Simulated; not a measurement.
**Hf2Ru: what a guessed cell relaxes into**

Where does this trial cell of Hf2Ru go when cell and atoms are let free?

Method: DFT PBE, scalar-relativistic, plane waves, PAW.

2 further runs of the same task are left out: 1 that didn't finish, 1 set aside as unsound or not needed.

**1. The system as given**

The structure is cubic, space group Fm-3m (No. 225). The conventional cell has a = 5.603 Å, b = 5.603 Å, c = 5.603 Å, α = 90.00°, β = 90.00°, γ = 90.00°. Hf (site symmetry -43m) is surrounded by 4 Ru at 2.43 Å. Around Ru (site symmetry m-3m) lie 8 Hf at 2.43 Å.

Structure file:

```
CELL_PARAMETERS angstrom
0.00000 2.80139 2.80139
2.80139 0.00000 2.80139
2.80139 2.80139 0.00000
ATOMIC_POSITIONS crystal
Hf 0.25000 0.25000 0.25000
Hf 0.75000 0.75000 0.75000
Ru 0.00000 0.00000 0.00000
```

The cell is invented: species swapped into a database cell of CdF2 (Fm-3m, No. 225), with Ru on the Cd sites and Hf on the F sites. Lengths come from tabulated atomic sizes and are only a guess.

**2. Probe: one point on a coarse mesh**

input.yaml

```yaml
crystal:
  lattice:
    - [0.0, 2.80138771, 2.80138771]
    - [2.80138771, 0.0, 2.80138771]
    - [2.80138771, 2.80138771, 0.0]
  atoms:
    - { symbol: Hf, position: [0.25, 0.25, 0.25] }
    - { symbol: Hf, position: [0.75, 0.75, 0.75] }
    - { symbol: Ru, position: [0.0, 0.0, 0.0] }
basis:
  ecutwfc: 420
kpoints:
  mp_grid: { grid: [6, 6, 6] }
hamiltonian:
  xc: pbe
scf:
  occupations: { method: gaussian, width: 0.1 }
  lower_state_search: "off"
output:
  forces: true
  stress: true
  eigenvalues: true
```

Run with:

```
$ dft run input.yaml --threads 1 --pin off --max-ram 2048MiB --backend cpu --events-out ev --progress --plain --runs-dir out
```

The program printed, shortened:

```text
[...]
SCF converged after 8 iterations
Free energy (F): -37316.906468 eV
[...]
E sigma→0 (E₀):  -37316.897708 eV
Entropy (-TS):   -0.017519 eV (-5.840 meV/atom)
Fermi energy:    28.277836 eV
[...]
--- Forces (eV/Å), atoms counted from 1 ---
  atom   1  Hf     0.00000000     0.00000000     0.00000000
  atom   2  Hf    -0.00000000    -0.00000000     0.00000000
  atom   3  Ru    -0.00000000     0.00000000     0.00000000
[...]
--- Stress (GPa, compression-positive) ---
      109.703077      -0.000000       0.000000
       -0.000000     109.703077      -0.000000
       -0.000000       0.000000     109.703077
  P = ⅓ Tr σ = 109.7031 GPa (1097.031 kbar)
--- Band table (eV; the first three rows and the last of 16) ---
[...]
```

It took 1.9 s on 1 thread of Arm Neoverse V2, shared host; peak memory 0.32 GiB.

Read-out: pressure 109.7 GPa, largest force 0.00 eV/Å, gap on this mesh none (metal). A cheap, loose relaxation comes first.

**3. A loose first relaxation**

input.yaml, as its differences from that of step 2:

```diff
@@ -22 +22,6 @@
   eigenvalues: true
+relax:
+  adjacent_minimum: "off"
+  f_tol: 0.04
+  max_steps: 70
+  cell: { stress_tol: 0.4 }
```

Run with:

```
$ dft run input.yaml --threads 1 --pin off --max-ram 2048MiB --backend cpu --events-out ev --progress --plain --runs-dir out
```

The program printed:

```text
Warning: RAYON_NUM_THREADS=1 ignored (pool sized by the plan → 1); use --threads N
Engine: dft, aarch64-unknown-linux-gnu
Pseudopotentials: kind: paw
Pseudopotential: Hf, paw, valence charge 26, recommended cutoff 420 eV (normal), Hf.paw
Pseudopotential: Ru, paw, valence charge 16, recommended cutoff 420 eV (normal), Ru.paw
Functional definition: PBE
  parameter kappa = 0.804
  parameter beta = 0.06672455060314922
  exchange = pbe_x(kappa = kappa, mu = beta*pi^2/3)
  correlation = pbe_c(beta = beta)
Crystal: 3 atoms, lattice volume = 43.969 Å³
Basis set: ecut = 420 eV, 869 PW (Γ), exchange–correlation on 54×54×54 points (8 copies of the dense FFT grid, shifted against one another)
Bands: 41, of which v1, the nominal top of the filled ones, is band 34 counted from 1 (33 counted from 0)
Symmetry: 48 space group operations
Space group: Fm-3m (ITA 225), of the structure as read, at distance tolerance 3.5e-5 Å
k-points: 16 of 216
Non-local potential: Hf, projectors of the file, l = 0: 3, l = 1: 2, l = 2: 2, l = 3: 3
Non-local potential: Ru, projectors of the file, l = 0: 3, l = 1: 2, l = 2: 2, l = 3: 1
PAW form: soft (Blöchl's): semilocal exchange-correlation on the pseudo side does not see the compensation charge
PAW one-centre angular grid: Hf, 590 points (default); XC on 64 Gauss nodes
PAW one-centre angular grid: Ru, 590 points (default); XC on 64 Gauss nodes
Initial density: superposition of atomic densities (neutral atoms: chi_scale 0, normalization atom), corrected by the library's trained network
Initial wavefunctions: pseudopotential atomic-orbital guess
Functional: x = pbe(κ = 0.804, μ = 0.2195149727645171), c = pbe(β = 0.06672455060314922)
SCF iter   1: F=—  HF=-37316.933854 eV  |F-HF|=—  |Δ(HF+E_count)|=         —  Δρ=1.31e-2  dr2=1.12e-1  ethr=1.77e-3  ⟨swp⟩=5.6  Hψ=2195  notcnv=0  defer=1
preconditioner: auto → Kerker (q_TF=auto, 2.934 Å⁻¹)  [metal: Δε(μ)=0.076 eV  Ē_g=19.256 eV  σ=0.100 eV  W_gap=0.41  n_scr=14 (ndim 8)  ℏωp=44.1 eV  f_vac=0.000  D(μ)=3.12/eV (n_scr^D=26)]
SCF iter   2: F=—  HF=-37316.905605 eV  |F-HF|=—  |Δ(HF+E_count)|=   2.82e-2  Δρ=4.07e-3  dr2=6.63e-3  ethr=1.65e-4  ⟨swp⟩=2.0  Hψ=900  notcnv=0  defer=10
SCF iter   3: F=—  HF=-37316.906762 eV  |F-HF|=—  |Δ(HF+E_count)|=   1.16e-3  Δρ=2.66e-3  dr2=3.90e-3  ethr=9.75e-6  ⟨swp⟩=2.1  Hψ=1096  notcnv=0  defer=10
SCF iter   4: F=—  HF=-37316.906889 eV  |F-HF|=—  |Δ(HF+E_count)|=   1.27e-4  Δρ=1.51e-3  dr2=1.41e-3  ethr=5.73e-6  ⟨swp⟩=2.0  Hψ=1178  notcnv=0  defer=10
SCF iter   5: F=—  HF=-37316.906456 eV  |F-HF|=—  |Δ(HF+E_count)|=   4.33e-4  Δρ=5.04e-4  dr2=1.28e-4  ethr=2.07e-6  ⟨swp⟩=2.0  Hψ=1183  notcnv=0  defer=10
SCF iter   6: F=—  HF=-37316.906460 eV  |F-HF|=—  |Δ(HF+E_count)|=   3.73e-6  Δρ=1.21e-4  dr2=5.29e-6  ethr=1.88e-7  ⟨swp⟩=2.0  Hψ=1184  notcnv=0  defer=10
SCF iter   7: F=—  HF=-37316.906468 eV  |F-HF|=—  |Δ(HF+E_count)|=   8.64e-6  Δρ=3.60e-5  dr2=6.58e-7  ethr=7.78e-9  ⟨swp⟩=2.0  Hψ=1187  notcnv=0  defer=10
SCF iter   8: F=-37316.906468 eV  HF=-37316.906468 eV  |F-HF|=5.38e-9  |Δ(HF+E_count)|=   3.86e-7  Δρ=9.37e-6  dr2=3.35e-8  ethr=1.47e-10  ⟨swp⟩=9.9  Hψ=3209  notcnv=0
SCF 1 converged in 8 iterations: F = -37316.906468 eV  dr2 = 3.35e-8
relax step   1: F+E_penalty+E_count = -37316.90646802 eV  Δ(F+E_penalty+E_count) = +0.000e0 eV  max|allowed force component| = 3.701e-17 eV/Å  Δτ_max = 0.0000 Å  P = +109.703 GPa  Ω = 43.969 Å³  (8 SCF iters, dr2 threshold 1.00e-7 eV, accepted)
Crystal: 3 atoms, lattice volume = 50.718 Å³
Basis set: ecut = 420 eV, 965 PW (Γ), exchange–correlation on 54×54×54 points (8 copies of the dense FFT grid, shifted against one another)
Initial density: handed on by an earlier stage of this run
Initial wavefunctions: those handed on with the density
iter 1 solved again at ethr=7.41e-4 eV; its pass at ethr=3.10e-3 eV (dr2=5.04e-1 eV) is discarded
SCF iter   1: F=—  HF=-37320.290325 eV  |F-HF|=—  |Δ(HF+E_count)|=         —  Δρ=2.35e-2  dr2=5.07e-1  ethr=7.41e-4  ⟨swp⟩=1.2  Hψ=3448  notcnv=0
preconditioner: auto → LDOS  [insulator: Δε(μ)=0.143 eV  Ē_g=15.900 eV  σ=0.100 eV  W_gap=0.69  n_scr=14 (ndim 8)  ℏωp=39.0 eV  f_vac=0.018  D(μ)=2.48/eV (n_scr^D=14)  ε∞_Penn≈7.0  β→1.0]
SCF iter   2: F=—  HF=-37320.305900 eV  |F-HF|=—  |Δ(HF+E_count)|=   1.56e-2  Δρ=3.05e-2  dr2=6.46e-1  ethr=7.41e-4  ⟨swp⟩=2.1  Hψ=1266  notcnv=0
preconditioner: auto → none  [insulator: Δε(μ)=0.116 eV  Ē_g=15.889 eV  σ=0.100 eV  W_gap=0.52  n_scr=14 (ndim 8)  ℏωp=39.0 eV  f_vac=0.010  D(μ)=2.60/eV (n_scr^D=26)  ε∞_Penn≈7.0  β→0.5]
SCF iter   3: F=—  HF=-37320.214115 eV  |F-HF|=—  |Δ(HF+E_count)|=   9.18e-2  Δρ=7.03e-3  dr2=2.50e-2  ethr=7.41e-4  ⟨swp⟩=2.0  Hψ=910  notcnv=0  defer=20
SCF iter   4: F=—  HF=-37320.212314 eV  |F-HF|=—  |Δ(HF+E_count)|=   1.80e-3  Δρ=1.10e-3  dr2=3.04e-4  ethr=3.68e-5  ⟨swp⟩=2.0  Hψ=1135  notcnv=0  defer=20
SCF iter   5: F=—  HF=-37320.211383 eV  |F-HF|=—  |Δ(HF+E_count)|=   9.31e-4  Δρ=4.70e-4  dr2=4.32e-5  ethr=4.47e-7  ⟨swp⟩=3.0  Hψ=1416  notcnv=0  defer=20
SCF iter   6: F=—  HF=-37320.211386 eV  |F-HF|=—  |Δ(HF+E_count)|=   2.99e-6  Δρ=2.65e-4  dr2=2.66e-5  ethr=6.35e-8  ⟨swp⟩=2.1  Hψ=1189  notcnv=0  defer=20
SCF iter   7: F=—  HF=-37320.211375 eV  |F-HF|=—  |Δ(HF+E_count)|=   1.09e-5  Δρ=1.04e-4  dr2=3.54e-6  ethr=3.91e-8  ⟨swp⟩=2.0  Hψ=1149  notcnv=0  defer=20
SCF iter   8: F=-37320.211372 eV  HF=-37320.211372 eV  |F-HF|=1.86e-8  |Δ(HF+E_count)|=   2.73e-6  Δρ=8.72e-6  dr2=2.55e-8  ethr=4.41e-10  ⟨swp⟩=8.5  Hψ=3388  notcnv=0
SCF 2 converged in 8 iterations: F = -37320.211372 eV  dr2 = 2.55e-8
relax step   2: F+E_penalty+E_count = -37320.21137199 eV  Δ(F+E_penalty+E_count) = -3.305e0 eV  max|allowed force component| = 1.095e-16 eV/Å  Δτ_max = 0.0000 Å  P = +52.728 GPa  Ω = 50.718 Å³  energy of the carried Pulay correction = -6.249e-3 eV  (8 SCF iters, dr2 threshold 3.00e-7 eV, accepted)
Crystal: 3 atoms, lattice volume = 58.125 Å³
Basis set: ecut = 420 eV, 1139 PW (Γ), exchange–correlation on 54×54×54 points (8 copies of the dense FFT grid, shifted against one another)
iter 1 solved again at ethr=1.09e-3 eV; its pass at ethr=3.10e-3 eV (dr2=7.41e-1 eV) is discarded
SCF iter   1: F=—  HF=-37321.844483 eV  |F-HF|=—  |Δ(HF+E_count)|=         —  Δρ=2.58e-2  dr2=7.44e-1  ethr=1.09e-3  ⟨swp⟩=1.1  Hψ=3459  notcnv=0
preconditioner: auto → LDOS  [metal: Δε(μ)=0.105 eV  Ē_g=15.639 eV  σ=0.100 eV  W_gap=0.46  n_scr=14 (ndim 8)  ℏωp=36.4 eV  f_vac=0.026  D(μ)=3.40/eV (n_scr^D=26)  β→1.0]
SCF iter   2: F=—  HF=-37321.943940 eV  |F-HF|=—  |Δ(HF+E_count)|=   9.95e-2  Δρ=4.26e-2  dr2=1.59e0  ethr=1.09e-3  ⟨swp⟩=2.2  Hψ=1268  notcnv=0
SCF iter   3: F=—  HF=-37321.771246 eV  |F-HF|=—  |Δ(HF+E_count)|=   1.73e-1  Δρ=1.72e-2  dr2=2.37e-1  ethr=1.09e-3  ⟨swp⟩=2.0  Hψ=891  notcnv=0  defer=17
SCF iter   4: F=—  HF=-37321.741161 eV  |F-HF|=—  |Δ(HF+E_count)|=   3.01e-2  Δρ=1.19e-3  dr2=8.42e-4  ethr=3.48e-4  ⟨swp⟩=2.0  Hψ=834  notcnv=0  defer=17
SCF iter   5: F=—  HF=-37321.741076 eV  |F-HF|=—  |Δ(HF+E_count)|=   8.56e-5  Δρ=6.50e-4  dr2=2.13e-4  ethr=1.24e-6  ⟨swp⟩=2.6  Hψ=1395  notcnv=0  defer=17
SCF iter   6: F=—  HF=-37321.740859 eV  |F-HF|=—  |Δ(HF+E_count)|=   2.17e-4  Δρ=2.15e-4  dr2=4.02e-5  ethr=3.14e-7  ⟨swp⟩=2.1  Hψ=1225  notcnv=0  defer=18
SCF iter   7: F=—  HF=-37321.740849 eV  |F-HF|=—  |Δ(HF+E_count)|=   9.73e-6  Δρ=4.58e-5  dr2=1.03e-6  ethr=5.91e-8  ⟨swp⟩=2.0  Hψ=772  notcnv=0  defer=18
SCF iter   8: F=-37321.740849 eV  HF=-37321.740849 eV  |F-HF|=3.81e-8  |Δ(HF+E_count)|=   8.29e-8  Δρ=1.05e-5  dr2=6.31e-8  ethr=4.41e-10  ⟨swp⟩=9.8  Hψ=3042  notcnv=0
SCF 3 converged in 8 iterations: F = -37321.740849 eV  dr2 = 6.31e-8
relax step   3: F+E_penalty+E_count = -37321.74084888 eV  Δ(F+E_penalty+E_count) = -1.529e0 eV  max|allowed force component| = 4.857e-17 eV/Å  Δτ_max = 0.0000 Å  P = +17.139 GPa  Ω = 58.125 Å³  energy of the carried Pulay correction = -1.216e-2 eV  (8 SCF iters, dr2 threshold 3.00e-7 eV, accepted)
[... 13 lines left out ...]
relax step   4: F+E_penalty+E_count = -37322.01622519 eV  Δ(F+E_penalty+E_count) = -2.754e-1 eV  max|allowed force component| = 6.399e-17 eV/Å  Δτ_max = 0.0000 Å  P = +3.795 GPa  Ω = 62.512 Å³  energy of the carried Pulay correction = -1.529e-2 eV  (7 SCF iters, dr2 threshold 3.00e-7 eV, accepted)
[... 11 lines left out ...]
relax step   5: F+E_penalty+E_count = -37322.03191858 eV  Δ(F+E_penalty+E_count) = -1.569e-2 eV  max|allowed force component| = 5.782e-17 eV/Å  Δτ_max = 0.0000 Å  P = -0.426 GPa  Ω = 64.131 Å³  energy of the carried Pulay correction = -1.638e-2 eV  (7 SCF iters, dr2 threshold 3.00e-7 eV, accepted)
[... 9 lines left out ...]
relax step   6: F+E_penalty+E_count = -37322.03225410 eV  Δ(F+E_penalty+E_count) = -3.355e-4 eV  max|allowed force component| = 3.932e-17 eV/Å  Δτ_max = 0.0000 Å  P = -0.003 GPa  Ω = 63.964 Å³  energy of the carried Pulay correction = -1.627e-2 eV  (5 SCF iters, dr2 threshold 3.00e-7 eV, accepted)
[... 12 lines left out ...]
relax step   7: F+E_penalty+E_count = -37322.10705464 eV  Δ(F+E_penalty+E_count) = -7.480e-2 eV  max|allowed force component| = 5.782e-17 eV/Å  Δτ_max = 0.0000 Å  P = +2.233 GPa  Ω = 63.964 Å³  stress off target by 2.23e0 GPa  SCF on the basis re-selected at this cell (its energy is not comparable with the rows above)  (7 SCF iters)
[... 12 lines left out ...]
relax step   8: F+E_penalty+E_count = -37322.11393572 eV  Δ(F+E_penalty+E_count) = -6.881e-3 eV  max|allowed force component| = 6.014e-17 eV/Å  Δτ_max = 0.0000 Å  P = +0.388 GPa  Ω = 64.852 Å³  energy of the carried Pulay correction = -3.314e-4 eV  (7 SCF iters, dr2 threshold 3.00e-7 eV, accepted)
iter 1 solved again at ethr=3.77e-8 eV; its pass at ethr=3.10e-3 eV (dr2=2.57e-5 eV) is discarded
SCF iter   1: F=—  HF=-37322.114264 eV  |F-HF|=—  |Δ(HF+E_count)|=         —  Δρ=3.07e-5  dr2=9.73e-8  ethr=3.77e-8  ⟨swp⟩=3.2  Hψ=3913  notcnv=0
preconditioner: auto → LDOS  [metal: Δε(μ)=0.066 eV  Ē_g=15.579 eV  σ=0.100 eV  W_gap=0.35  n_scr=14 (ndim 8)  ℏωp=34.5 eV  f_vac=0.027  D(μ)=4.02/eV (n_scr^D=50)  β→1.0]
SCF iter   2: F=—  HF=-37322.114261 eV  |F-HF|=—  |Δ(HF+E_count)|=   2.65e-6  Δρ=1.25e-5  dr2=6.25e-8  ethr=1.43e-10  ⟨swp⟩=3.0  Hψ=1456  notcnv=0
SCF iter   3: F=—  HF=-37322.114261 eV  |F-HF|=—  |Δ(HF+E_count)|=   1.48e-7  Δρ=5.06e-6  dr2=1.49e-8  ethr=9.19e-11  ⟨swp⟩=2.9  Hψ=1294  notcnv=0
SCF iter   4: F=-37322.114261 eV  HF=-37322.114261 eV  |F-HF|=1.61e-9  |Δ(HF+E_count)|=   1.32e-8  Δρ=1.33e-6  dr2=1.37e-9  ethr=2.82e-12  ⟨swp⟩=4.6  Hψ=3158  notcnv=0
SCF 9 converged in 4 iterations: F = -37322.114261 eV  dr2 = 1.37e-9
relax step   9: F+E_penalty+E_count = -37322.11426069 eV  Δ(F+E_penalty+E_count) = -3.250e-4 eV  max|allowed force component| = 5.628e-17 eV/Å  Δτ_max = 0.0000 Å  P = +0.380 GPa  Ω = 64.852 Å³  stress off target by 3.80e-1 GPa  SCF on the basis re-selected at this cell (its energy is not comparable with the rows above)  (4 SCF iters)
basis re-selected at this cell: Δ(F+E_penalty+E_count) = -3.250e-4 eV, ΔP = -0.008 GPa vs the last step (what re-selecting the basis moved, of the pressure what is left beyond the Pulay correction that the steps carried, after the strain that the cell walked since its last selection, with what the two solves' SCF thresholds leave and, on support functions, any second-order correction that the steps lacked; it is no measure of the basis error at this ecutwfc). This SCF's stress stands 3.80e-1 GPa from its target on what of the cell is left free (relax.cell.stress_tol is 4.00e-1 GPa) and its largest allowed force component is 5.63e-17 eV/Å (relax.f_tol is 4.00e-2 eV/Å): within both
SCF converged after 4 iterations
Free energy (F): -37322.114261 eV
Harris-Foulkes:  -37322.114261 eV  (|F-HF|=1.61e-9)
Internal energy: -37322.094178 eV  (E = F + TS)
E sigma→0 (E₀):  -37322.104219 eV
Entropy (-TS):   -0.020083 eV (-6.694 meV/atom)
Fermi energy:    18.192642 eV
--- Per-component energies (eV) ---
  E_band       = -152.659608
  E_kinetic    = 1363.175002
  E_local      = -12660.084649  (includes V_loc(G=0)·N_el)
  E_nonlocal   = -2144.736129
  E_hartree    = 5720.247271
  E_xc         = -790.893254
  E_vxc        = -771.611342  (∫ρ·V_xc dr)
  E_paw        = -17317.229892  (= ΣΔE_a)
  E_vpaw       = 2620.099823  (= ΣTr[D̂ρ^β])
  E_aug_tail   = -0.000173  (compensation charges beyond the density's cutoff)
  E_ewald      = -11492.572354
  E_smearing   = -0.020083  (= −TS)
  E_closure    = 0.000000  (closes the sum)
  Σ components = -37322.114261   (vs F -37322.114261, Δ=0.00e0)
--- Forces (eV/Å), atoms counted from 1 ---
  atom   1  Hf     0.00000000     0.00000000     0.00000000
  atom   2  Hf    -0.00000000    -0.00000000    -0.00000000
  atom   3  Ru    -0.00000000     0.00000000    -0.00000000
  max |Σ_I F_I| component: 4.63e-18 eV/Å
--- Stress (GPa, compression-positive) ---
        0.380379       0.000000       0.000000
        0.000000       0.380379      -0.000000
        0.000000      -0.000000       0.380379
  P = ⅓ Tr σ = 0.3804 GPa (3.804 kbar)
--- Band table (eV; the first three rows and the last of 16) ---
  k-point 0: bands = ["-54.0654", "-43.8483", "-43.7938", "-24.1052", "-24.1052", "-24.1052", "-12.6536", "-12.6536", "-12.6536", "-12.3222", "-12.3222", "-12.3222", "6.2023", "6.2023", "6.2023", "6.2071", "6.2071", "6.2071", "6.2075", "6.2222", "6.2222", "6.2222", "6.2335", "6.2350", "6.2350", "6.2350", "11.3676", "14.7952", "14.7952", "16.1088", "16.1088", "16.1088", "16.9640", "16.9640", "16.9640", "20.1276", "20.1276", "23.2051", "23.2051", "23.2051", "24.7400"]
  k-point 1: bands = ["-54.0654", "-43.8448", "-43.7975", "-24.1057", "-24.1057", "-24.1047", "-12.6318", "-12.6318", "-12.6290", "-12.3542", "-12.3448", "-12.3448", "6.2031", "6.2033", "6.2033", "6.2075", "6.2075", "6.2090", "6.2102", "6.2193", "6.2205", "6.2205", "6.2313", "6.2321", "6.2321", "6.2332", "11.8018", "14.9621", "14.9621", "15.8008", "15.9940", "15.9940", "16.9745", "17.2847", "17.2847", "20.0965", "20.0965", "22.1702", "22.5507", "22.5507", "23.9338"]
  k-point 2: bands = ["-54.0652", "-43.8352", "-43.8077", "-24.1066", "-24.1066", "-24.1037", "-12.5722", "-12.5722", "-12.5707", "-12.4268", "-12.4059", "-12.4059", "6.2042", "6.2060", "6.2060", "6.2100", "6.2100", "6.2122", "6.2142", "6.2161", "6.2161", "6.2166", "6.2248", "6.2248", "6.2271", "6.2282", "12.9602", "15.3606", "15.3606", "15.6006", "15.8275", "15.8275", "16.2587", "17.9556", "17.9556", "20.0685", "20.0685", "20.6777", "21.3599", "21.3599", "22.6867"]
  k-point 15: bands = ["-54.0650", "-43.8265", "-43.8170", "-24.1093", "-24.1068", "-24.1018", "-12.7278", "-12.6845", "-12.5791", "-12.3957", "-12.2923", "-12.2721", "6.1821", "6.1853", "6.1927", "6.1956", "6.2051", "6.2122", "6.2181", "6.2217", "6.2223", "6.2242", "6.2336", "6.2341", "6.2415", "6.2425", "14.4280", "14.5867", "14.7628", "15.7834", "15.8751", "16.4812", "16.4812", "18.2672", "18.4074", "19.4886", "19.6795", "20.1139", "21.2805", "21.3859", "21.8831"]
--- Relaxed structure (7 steps of the walk, 7 accepted, 2 SCFs on fresh bases) ---
  F+E_penalty+E_count = -37322.11426069 eV   max|allowed force component| = 5.628e-17 eV/Å   (the final SCF, on the basis selected at the relaxed cell)
  cell:  # Å, volume = 64.8519 Å³
    - [-6.687675788224853e-34, 3.1888259045577, 3.1888259045577]
    - [3.1888259045577, -4.069132259890274e-33, 3.1888259045577]
    - [3.1888259045577, 3.1888259045577, -2.3414826794915523e-33]
  atoms:
    - { symbol: Hf, position: [0.25, 0.25, 0.25] }
    - { symbol: Hf, position: [0.75, 0.75, 0.75] }
    - { symbol: Ru, position: [1.1337994547061479e-34, -1.1699046885525855e-34, 2.8146323659208882e-34] }
```

Run time: 21 s. Hardware: 1 thread of Arm Neoverse V2, shared host; peak memory 0.36 GiB.

Relaxation path:

```
step  energy from step 1 (eV/cell)  largest force component (eV/Å)  pressure (GPa)  volume (Å³)
   1                        0.0000                          0.0000          109.70        43.97
   2                       -3.3049                          0.0000           52.73        50.72
   3                       -4.8344                          0.0000           17.14        58.13
   4                       -5.1098                          0.0000            3.79        62.51
   5                       -5.1255                          0.0000           -0.43        64.13
   6                       -5.1258                          0.0000            0.00        63.96
   7                       -5.2006                          0.0000            2.23        63.96
   8                       -5.2075                          0.0000            0.39        64.85
   9                       -5.2078                          0.0000            0.38        64.85
```

Step 1 is the start. Steps 7, 9 each repeat the geometry before them on a plane-wave basis chosen anew, so the energy can jump there without any move.

Lengths and angles in the start's conventional setting:

|  | before | after | change |
| --- | --- | --- | --- |
| a (Å) | 5.603 | 6.378 | +13.8 % |
| b (Å) | 5.603 | 6.378 | +13.8 % |
| c (Å) | 5.603 | 6.378 | +13.8 % |
| volume (Å³/atom) | 14.66 | 21.62 | +47.5 % |
| shortest distance (Å) | 2.426 | 2.762 | +13.8 % |
| space group (0.01 Å) | Fm-3m | Fm-3m | same |

Forces and stress were held to the start's 48 operations: a distortion of lower symmetry was not tested.

**4. Spin check on a coarse mesh**

input.yaml

```yaml
crystal:
  lattice:
    - [0.0, 3.1888259046, 3.1888259046]
    - [3.1888259046, 0.0, 3.1888259046]
    - [3.1888259046, 3.1888259046, 0.0]
  atoms:
    - { symbol: Hf, position: [0.25, 0.25, 0.25] }
    - { symbol: Hf, position: [0.75, 0.75, 0.75] }
    - { symbol: Ru, position: [0.0, 0.0, 0.0], spin: 1.0 }
basis:
  ecutwfc: 420
kpoints:
  mp_grid: { grid: [6, 6, 6] }
hamiltonian:
  xc: pbe
scf:
  occupations: { method: gaussian, width: 0.1 }
  lower_state_search: "off"
output:
  forces: true
  stress: true
  eigenvalues: true
  populations: true
magnetization:
  spin_polarized: true
```

Run with:

```
$ dft run input.yaml --threads 1 --pin off --max-ram 2048MiB --backend cpu --events-out ev --progress --plain --runs-dir out
```

The program printed, shortened:

```text
[...]
SCF converged after 17 iterations
Magnetization: -0.0000 μB (34.0000 up, 34.0000 down)
Absolute magnetization: 0.0000 μB (∫|ρ↑−ρ↓|, with the PAW one-centre terms)
Spin contamination: 0.0000 ħ² per cell (⟨S²⟩ above its minimum at these occupations)
Per-site moments (μB) at R_I (Å): [(-1.3381032059733302e-6, 1.139161749672166), (-1.3381032059006165e-6, 1.139161749672166), (2.670635884326684e-7, 1.139161749672166)]
Free energy (F): -37322.114261 eV
[...]
E sigma→0 (E₀):  -37322.104219 eV
Entropy (-TS):   -0.020083 eV (-6.694 meV/atom)
Fermi energy:    18.192635 eV
[...]
--- Forces (eV/Å), atoms counted from 1 ---
  atom   1  Hf     0.00000000     0.00000000    -0.00000000
  atom   2  Hf     0.00000000     0.00000000     0.00000000
  atom   3  Ru    -0.00000000     0.00000000     0.00000000
[...]
--- Stress (GPa, compression-positive) ---
        0.380335      -0.000000      -0.000000
       -0.000000       0.380335       0.000000
       -0.000000      -0.000000       0.380335
  P = ⅓ Tr σ = 0.3803 GPa (3.803 kbar)
--- Band table (eV; the first three rows and the last of 32) ---
[...]
--- Löwdin populations: 3 sites ---
  site symbol       q [e]    m [muB]
     0     Hf     25.7719    -0.0000
     1     Hf     25.7719    -0.0000
     2     Ru     16.2642     0.0000
  spilling = 0.002822 (of n_electrons = 68.000000)
```

Run time: 11 s. Hardware: 1 thread of Arm Neoverse V2, shared host; peak memory 0.36 GiB.

Site by site:

```tsv
atom	Löwdin electrons
Hf1	25.77
Hf2	25.77
Ru3	16.26
```

The Löwdin counts miss 0.19 of the 68 electrons, which the atomic orbitals do not span, so they are no charges.

The same cell is solved with trial moments on Ru. The largest site moment that stays is 0.00 μB and the cell's total 0.00 μB. The workflow keeps spin only above 0.25 μB on a site, so the next run goes without spin.

[end of part 1 of 2]
